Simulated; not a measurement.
# SnO2: scans of the energy surface, part 3 of 3

The task, for SnO2: disturb the structure and relax it again and break the symmetry and see whether a relaxation comes back.

DFT r2SCAN, scalar-relativistic, plane waves, PAW. Earlier steps stand in the parts before.

### 6 The disturbance

Cell sheared at random, sigma 0.03, atoms nudged by 0.01 Å. Displacements in the unstrained cell, with the mean shift removed:

| atom | ux (Å) | uy (Å) | uz (Å) |
| --- | --- | --- | --- |
| Sn1 | -0.016 | 0.013 | 0.006 |
| Sn2 | -0.005 | -0.004 | -0.007 |
| O3 | 0.001 | 0.001 | 0.001 |
| O4 | -0.003 | -0.006 | 0.003 |
| O5 | 0.007 | -0.008 | -0.013 |
| O6 | 0.017 | 0.003 | 0.011 |

Strain (xx, yy, zz, yz, xz, xy; engineering shear): (0.0139, 0.0104, -0.0243, -0.0820, 0.0476, 0.0047).

### 7 Single point of the disturbed structure

File input.yaml:

```yaml
crystal:
  lattice:
    - [-1.9012497533, 1.806406771, 4.8486347873]
    - [2.1440476378, -2.2249038914, 5.1078010041]
    - [1.9105771213, 2.2342312595, -5.0126467859]
  atoms:
    - { symbol: Sn, position: [0.7538779836, 0.2464848223, 0.4992759382] }
    - { symbol: Sn, position: [-0.0017488937, -0.0020388605, -0.0023921997] }
    - { symbol: O, position: [0.7966846638, 0.7966420092, 0.0004677744] }
    - { symbol: O, position: [0.9524844863, 0.4530670953, 0.4977045368] }
    - { symbol: O, position: [0.20048533, 0.2041061711, -0.000218348] }
    - { symbol: O, position: [0.54821643, 0.0517387626, 0.5051622984] }
basis:
  ecutwfc: 500
kpoints:
  mp_grid: { grid: [8, 8, 8] }
hamiltonian:
  xc: r2scan
scf:
  occupations: { method: gaussian, width: 0.05 }
output:
  forces: true
  stress: true
  eigenvalues: true
```

The run is started by

```sh
dft run input.yaml --threads 2 --pin off --max-ram 5120MiB --backend cpu --events-out ev --progress --plain --runs-dir out
```

The log of the run, cut to the lines that bear on the results:

```text
Warning: RAYON_NUM_THREADS=2 ignored (pool sized by the plan → 2); use --threads N
[...]
Pseudopotentials: kind: paw
Pseudopotential: Sn, paw, valence charge 14, recommended cutoff 500 eV (meta_gga), Sn.paw
Pseudopotential: O, paw, valence charge 6, recommended cutoff 500 eV (meta_gga), O.paw
Functional definition: r2SCAN
[...]
Crystal: 6 atoms, lattice volume = 81.373 Å³
[...]
  atom   3  O     -0.06659792     0.08239980    -0.52937000
  atom   4  O     -0.10035443    -0.06062306     0.42813747
  atom   5  O      0.00000172     0.65495722     0.70794060
  atom   6  O     -0.13416858    -0.48719450    -0.71519073
[...]
--- Stress (GPa, compression-positive) ---
       -1.101697       0.119712      -4.984614
        0.119712      -0.595428       7.974035
       -4.984614       7.974034       8.410848
  P = ⅓ Tr σ = 2.2379 GPa (22.379 kbar)
--- Band table (eV; the first three rows and the last of 260) ---
[...]
```

Wall time 28 s (2 threads of Intel Xeon 6975P-C (Granite Rapids), shared host); peak memory 0.96 GiB.

### 8 Relaxing from there

input.yaml: that of step 7 with these lines changed.

```diff
@@ -24 +24,5 @@
   eigenvalues: true
+relax:
+  adjacent_minimum: "off"
+  f_tol: 0.01
+  max_steps: 80
```

The run is started by

```sh
dft run input.yaml --threads 2 --pin off --max-ram 5120MiB --backend cpu --events-out ev --progress --plain --runs-dir out
```

The log of the run, cut to the lines that bear on the results:

```text
Warning: output.stress: scf.convergence.dr2_threshold = 1e-7 eV (the SCF's general default) is looser than the 6e-10 eV advised for a printed stress (1e-10 eV for each atom of the cell: 6). What an SCF threshold leaves in a stress goes as its square root, and in the free energy as the [...]
Warning: RAYON_NUM_THREADS=2 ignored (pool sized by the plan → 2); use --threads N
[...]
[... 3 set-up lines as earlier in the session ...]
[...]
--- Relaxed structure (5 steps of the walk, 5 accepted, 0 SCFs on fresh bases) ---
  F+E_penalty+E_count = -14351.78957737 eV   max|allowed force component| = 5.842e-3 eV/Å
  atoms:
    - { symbol: Sn, position: [0.7741903638418612, 0.26415501087101667, 0.536988601655859] }
    - { symbol: Sn, position: [-0.02419546350327776, -0.014132134210690473, -0.036962918169004676] }
    - { symbol: O, position: [0.8090109699921596, 0.8014896131811289, 0.02219312396113888] }
    - { symbol: O, position: [0.9410019874208025, 0.44854204720202245, 0.4778222698297818] }
    - { symbol: O, position: [0.21881865469455725, 0.21493629700764585, 0.021677438020097833] }
    - { symbol: O, position: [0.5311734875538973, 0.03500916594887686, 0.4782814848021271] }
```

Run time: 2.4 min. Hardware: 2 threads of Intel Xeon 6975P-C (Granite Rapids), shared host; peak memory 1 GiB.

Relaxation path:

```csv
step,energy from step 1 (eV/cell),largest force component (eV/Å)
1,0.0000,0.7886
2,-0.1275,1.0303
3,-0.1781,0.0705
4,-0.1787,0.0058
5,-0.1787,0.0058
```

Step 1 is the start.

### 9 Results

What follows sums up all 3 parts. Changes of volume or cell count from the first structure of part 1.

```
                                                                           quantity                                            value
                  cost of the disturbance (test of stability by relaxation, step 3)                                  1019.8 meV/atom
end of the relaxation, from the reference (test of stability by relaxation, step 3)                                    +0.0 meV/atom
                        final space group (test of stability by relaxation, step 3)  I4_1/amd (tolerance 0.05 Å; reference I4_1/amd)
                            volume change (test of stability by relaxation, step 3)                                          +0.02 %
                    cost of the disturbance (symmetry broken, then relaxed, step 6)                                    50.4 meV/atom
  end of the relaxation, from the reference (symmetry broken, then relaxed, step 6)                                   +20.6 meV/atom
                          final space group (symmetry broken, then relaxed, step 6)       P-1 (tolerance 0.05 Å; reference I4_1/amd)
```

Test of stability by relaxation, step 3: it comes back to the reference (within 1.5 meV/atom), so the structure resists this disturbance. Symmetry broken, then relaxed, step 6: it ends 20.6 meV/atom above the reference, since the strained cell was held fixed. Where forces pass 15 eV/Å atoms stand far too close, the PAW spheres overlap strongly and those numbers are rough.
